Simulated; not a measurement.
**LiH: stress in a strained cell**

Aim: deform LiH (zz strain of -2 %) and compute stress, forces and field gradients with LAPW, PAW and all-electron datasets made for the crystal.

Method: DFT LDA, scalar-relativistic.

## Step 1: The starting structure

It takes space group Fm-3m (No. 225, cubic). The conventional cell has a = 4.065 Å, b = 4.065 Å, c = 4.065 Å, α = 90.00°, β = 90.00°, γ = 90.00°. Li (site symmetry m-3m) is surrounded by 6 H at 2.03 Å. Around H (site symmetry m-3m) lie 6 Li at 2.03 Å.

Coordinates:

```
Li H
1.0
     0.00000    2.03250    2.03250
     2.03250    0.00000    2.03250
     2.03250    2.03250    0.00000
Li H
1 1
Direct
  0.00000 0.00000 0.00000
  0.50000 0.50000 0.50000
```

Atoms are numbered in the order of the input: Li1, H2.

## Step 2: After the deformation

Space group Fm-3m before, I4/mmm after.

## Step 3: All-electron LAPW

Input file input.yaml:

```yaml
crystal:
  lattice:
    - [0.0, 2.0325, 1.99185]
    - [2.0325, 0.0, 1.99185]
    - [2.0325, 2.0325, 0.0]
  atoms:
    - { symbol: Li, position: [0.0, 0.0, 0.0] }
    - { symbol: H, position: [0.5, 0.5, 0.5] }
kpoints:
  mp_grid: { grid: [11, 11, 11] }
  band_path:
    path:
      - [0.0, 0.0, 0.0]
      - [0.0, 0.5, 0.5]
      - [0.25, 0.75, 0.5]
      - [0.0, 0.5, 0.0]
      - [0.0, 0.0, 0.0]
      - [0.5, 0.5, 0.0]
      - [0.3801541025, 0.6198458975, 0.0]
      - [-0.3801541025, 0.3801541025, 0.0]
      - [0.0, 0.0, 0.0]
    npoints: 5
scf:
  occupations: { method: fermi_dirac, width: 0.03 }
hamiltonian:
  xc: lda
  pseudopotentials: { kind: all_electron, lapw: { basis_error: 0.001 } }
output:
  forces: true
  stress: true
  eigenvalues: true
```

Command:

```bash
$ dft run input.yaml --threads 1 --pin off --max-ram 3072MiB --backend cpu --events-out ev --progress --plain --runs-dir out
```

Standard output (excerpt; [...] marks lines left out):

```text
LAPW: plane waves up to 6.906 Å⁻¹, error target 1.0e-3 eV per atom; small_component_spin mean_spin; H in spheres of 0.915 Å, 1 of its electrons in bands, Dirac shells []; Li in spheres of 1.077 Å, 3 of its electrons in bands, Dirac shells []
[...]
Pseudopotentials: kind: all_electron
Pseudopotential: Li, LAPW, valence charge 3, Koelling and Harmon's equation, gaussian nucleus
Pseudopotential: H, LAPW, valence charge 1, Koelling and Harmon's equation, gaussian nucleus
Functional definition: SPW92
[...]
Crystal: 2 atoms, lattice volume = 16.457 Å³
Basis set: ecut = 181.72215122898945 eV, 89 PW (Γ), exchange–correlation at level 2
Bands: 6, of which v1, the nominal top of the filled ones, is band 2 counted from 1 (1 counted from 0)
Symmetry: 16 space group operations
Space group: I4/mmm (ITA 139), of the structure as read, at distance tolerance 2.5e-5 Å
k-points: 126 of 1331
[...]
SCF iter   1: F=—  HF=-218.447239 eV  |F-HF|=—  |Δ(HF+E_count)|=         —  Δρ=4.58e-2  dr2=3.56e-1  ethr=8.89e-3  ⟨swp⟩=2.0  Hψ=6011  notcnv=0
[...]
SCF iter   5: F=-218.202201 eV  HF=-218.202201 eV  |F-HF|=1.06e-9  |Δ(HF+E_count)|=   7.89e-7  Δρ=1.57e-6  dr2=2.54e-10  ethr=7.16e-8  ⟨swp⟩=2.0  Hψ=1764  notcnv=0
[...]
NSCF: frozen V_eff on 41 k-points
SCF converged after 5 iterations
Free energy (F): -218.202201 eV
[...]
E sigma→0 (E₀):  -218.202201 eV
Fermi energy:    1.832027 eV
[...]
--- Forces (eV/Å), atoms counted from 1 ---
  atom   1  Li     0.00000000     0.00000000     0.00000000
  atom   2  H     -0.00000000    -0.00000000    -0.00000000
[...]
--- Stress (GPa, compression-positive) ---
       -3.759995      -0.000000       0.000000
       -0.000000      -3.759995       0.000000
        0.000000       0.000000      -2.425950
  P = ⅓ Tr σ = -3.3153 GPa (-33.153 kbar)
--- Band table (eV; the first three rows and the last of 126) ---
  k-point 0: bands = ["-43.0080", "-5.0057", "16.3058", "17.5470", "17.7163", "17.7163"]
[...]
```

It took 2.6 s on 1 thread of Intel Xeon 6975P-C (Granite Rapids), shared host; peak memory 0.25 GiB.

In short: pressure -3.32 GPa; gap 2.44 eV, indirect from M to X.

## Step 4: Frozen-core PAW

Input file input.yaml:

```yaml
crystal:
  lattice:
    - [0.0, 2.0325, 1.99185]
    - [2.0325, 0.0, 1.99185]
    - [2.0325, 2.0325, 0.0]
  atoms:
    - { symbol: Li, position: [0.0, 0.0, 0.0] }
    - { symbol: H, position: [0.5, 0.5, 0.5] }
kpoints:
  mp_grid: { grid: [11, 11, 11] }
scf:
  occupations: { method: fermi_dirac, width: 0.03 }
hamiltonian:
  xc: lda
  pseudopotentials: { kind: paw }
output:
  forces: true
  stress: true
  eigenvalues: true
  efg: { contact_densities: true }
```

Command:

```bash
$ dft run input.yaml --threads 1 --pin off --max-ram 3072MiB --backend cpu --events-out ev --progress --plain --runs-dir out
```

Standard output (excerpt; [...] marks lines left out):

```text
[...]
Pseudopotentials: kind: paw
Pseudopotential: Li, paw, valence charge 3, recommended cutoff 420 eV (normal)
Pseudopotential: H, paw, valence charge 1, recommended cutoff 420 eV (normal)
[... 1 set-up line as earlier in the session ...]
[...]
Crystal: 2 atoms, lattice volume = 16.457 Å³
Basis set: ecut = 420 eV, 331 PW (Γ)
Bands: 6, of which v1, the nominal top of the filled ones, is band 2 counted from 1 (1 counted from 0)
[... 2 set-up lines as earlier in the session ...]
k-points: 126 of 1331
[...]
SCF iter   1: F=—  HF=-218.206717 eV  |F-HF|=—  |Δ(HF+E_count)|=         —  Δρ=1.22e-2  dr2=1.59e-2  ethr=1.77e-3  ⟨swp⟩=4.1  Hψ=6064  notcnv=0
[...]
SCF iter   6: F=-218.196434 eV  HF=-218.196434 eV  |F-HF|=2.27e-13  |Δ(HF+E_count)|=  2.56e-12  Δρ=8.54e-8  dr2=4.67e-13  ethr=3.38e-11  ⟨swp⟩=1.5  Hψ=2072  notcnv=0
[...]
Free energy (F): -218.196434 eV
[...]
E sigma→0 (E₀):  -218.196434 eV
Fermi energy:    1.969242 eV
[...]
--- Forces (eV/Å), atoms counted from 1 ---
  atom   1  Li     0.00000000     0.00000000     0.00000000
  atom   2  H      0.00000000    -0.00000000    -0.00000000
[...]
--- Stress (GPa, compression-positive) ---
       -3.777562      -0.000000       0.000000
       -0.000000      -3.777562       0.000000
        0.000000       0.000000      -2.441453
  P = ⅓ Tr σ = -3.3322 GPa (-33.322 kbar)
--- PAW observables at the nuclei: V_zz in 10²¹ V/m², potentials from the cell's mean, atoms counted from 1 ---
  atom   1  Li V_zz =    -0.020923   η = 0.0000   by run symmetry: allowed
            electrostatic potential = -161.786017 V   contact ρ = 91.339575 e/Å³
  atom   2  H  V_zz =    +0.031620   η = 0.0000   by run symmetry: allowed
            electrostatic potential = -36.327058 V   contact ρ = 2.639042 e/Å³
--- Band table (eV; the first three rows and the last of 126) ---
  k-point 0: bands = ["-42.8420", "-4.8701", "16.4455", "17.6793", "17.8487", "17.8487"]
[...]
```

It took 1.3 s on 1 thread of Intel Xeon 6975P-C (Granite Rapids), shared host; peak memory 0.34 GiB.

Read from it: pressure -3.33 GPa; gap on the k mesh 2.65 eV (an odd mesh misses the zone boundary); Vzz Li1 -0.02 (η = 0.00), H2 0.03 (η = 0.00) (10²¹ V/m²).

## Step 5: All-electron PAW on datasets made for the crystal

input.yaml: that of step 4 with these lines changed.

```diff
@@ -14,3 +14,3 @@
   xc: lda
-  pseudopotentials: { kind: paw }
+  pseudopotentials: { kind: all_electron, datasets: crystal }
 output:
```

Command:

```bash
$ dft run input.yaml --threads 1 --pin off --max-ram 3072MiB --backend cpu --events-out ev --progress --plain --runs-dir out
```

Standard output (excerpt; [...] marks lines left out):

```text
[...]
[... 1 set-up line as earlier in the session ...]
Pseudopotential: Li, paw, valence charge 3, recommended cutoff 200 eV (normal), Koelling and Harmon's equation, gaussian nucleus
Pseudopotential: H, paw, valence charge 1, recommended cutoff 200 eV (normal), Koelling and Harmon's equation, gaussian nucleus
[... 1 set-up line as earlier in the session ...]
[...]
Crystal: 2 atoms, lattice volume = 16.457 Å³
Basis set: ecut = 200 eV, 113 PW (Γ)
Bands: 5, of which v1, the nominal top of the filled ones, is band 1 counted from 1 (0 counted from 0)
[... 2 set-up lines as earlier in the session ...]
k-points: 126 of 1331
[...]
SCF iter   1: F=—  HF=-218.397853 eV  |F-HF|=—  |Δ(HF+E_count)|=         —  Δρ=5.77e-2  dr2=5.38e-1  ethr=2.60e-2  ⟨swp⟩=2.0  Hψ=4154  notcnv=0
[...]
--- Forces (eV/Å), atoms counted from 1 ---
  atom   1  Li     0.00000000     0.00000000     0.00000000
  atom   2  H     -0.00000000     0.00000000    -0.00000000
[...]
--- Stress (GPa, compression-positive) ---
       -3.763228      -0.000000       0.000000
       -0.000000      -3.763228       0.000000
        0.000000       0.000000      -2.429619
  P = ⅓ Tr σ = -3.3187 GPa (-33.187 kbar)
  It holds what live shells' own plane waves past their cutoff add
--- PAW observables at the nuclei: V_zz in 10²¹ V/m², potentials from the cell's mean, atoms counted from 1 ---
  atom   1  Li V_zz =    -0.018933   η = 0.0000   by run symmetry: allowed
            electrostatic potential = -161.440600 V   contact ρ = 91.346122 e/Å³
  atom   2  H  V_zz =    +0.032096   η = 0.0000   by run symmetry: allowed
            electrostatic potential = -36.335583 V   contact ρ = 2.643596 e/Å³
--- Band table (eV; the first three rows and the last of 126) ---
  k-point 0: bands = ["-5.0057", "16.3055", "17.5467"]
[...]
```

Run time: 2.5 s. Hardware: 1 thread of Intel Xeon 6975P-C (Granite Rapids), shared host; peak memory 0.39 GiB.

Result: pressure -3.32 GPa; gap on the k mesh 2.65 eV (an odd mesh misses the zone boundary); Vzz Li1 -0.02 (η = 0.00), H2 0.03 (η = 0.00) (10²¹ V/m²).

## Step 6: Stress and forces compared

Stress (GPa, compression positive):

| method | xx | yy | zz | yz | xz | xy |
| --- | --- | --- | --- | --- | --- | --- |
| LAPW | -3.76 | -3.76 | -2.43 | 0.00 | 0.00 | 0.00 |
| PAW | -3.78 | -3.78 | -2.44 | 0.00 | 0.00 | 0.00 |
| crystal datasets | -3.76 | -3.76 | -2.43 | 0.00 | 0.00 | 0.00 |

| method | pressure (GPa) | gap on the k mesh (eV) | Vzz Li1 (10²¹ V/m²) | Vzz H2 (10²¹ V/m²) | SCF cycles, all passes |
| --- | --- | --- | --- | --- | --- |
| LAPW | -3.32 | 2.65 | – | – | 5 |
| PAW | -3.33 | 2.65 | -0.02 | 0.03 | 6 |
| crystal datasets | -3.32 | 2.65 | -0.02 | 0.03 | 6 |

## Step 7: Summary of results

| quantity | value |
| --- | --- |
| pressure | LAPW -3.32, PAW -3.33, crystal datasets -3.32 GPa |
| largest shear or deviatoric stress (LAPW) | 0.89 GPa |

The largest part of the stress beyond the pressure is 0.89 GPa in size, in the zz component; the atoms are carried along and not relaxed. No run of the undeformed cell stands beside it, so the pressure holds what the given cell had before the change. PAW: stress within 0.02 GPa of LAPW. Crystal datasets: stress within 0.01 GPa of LAPW.
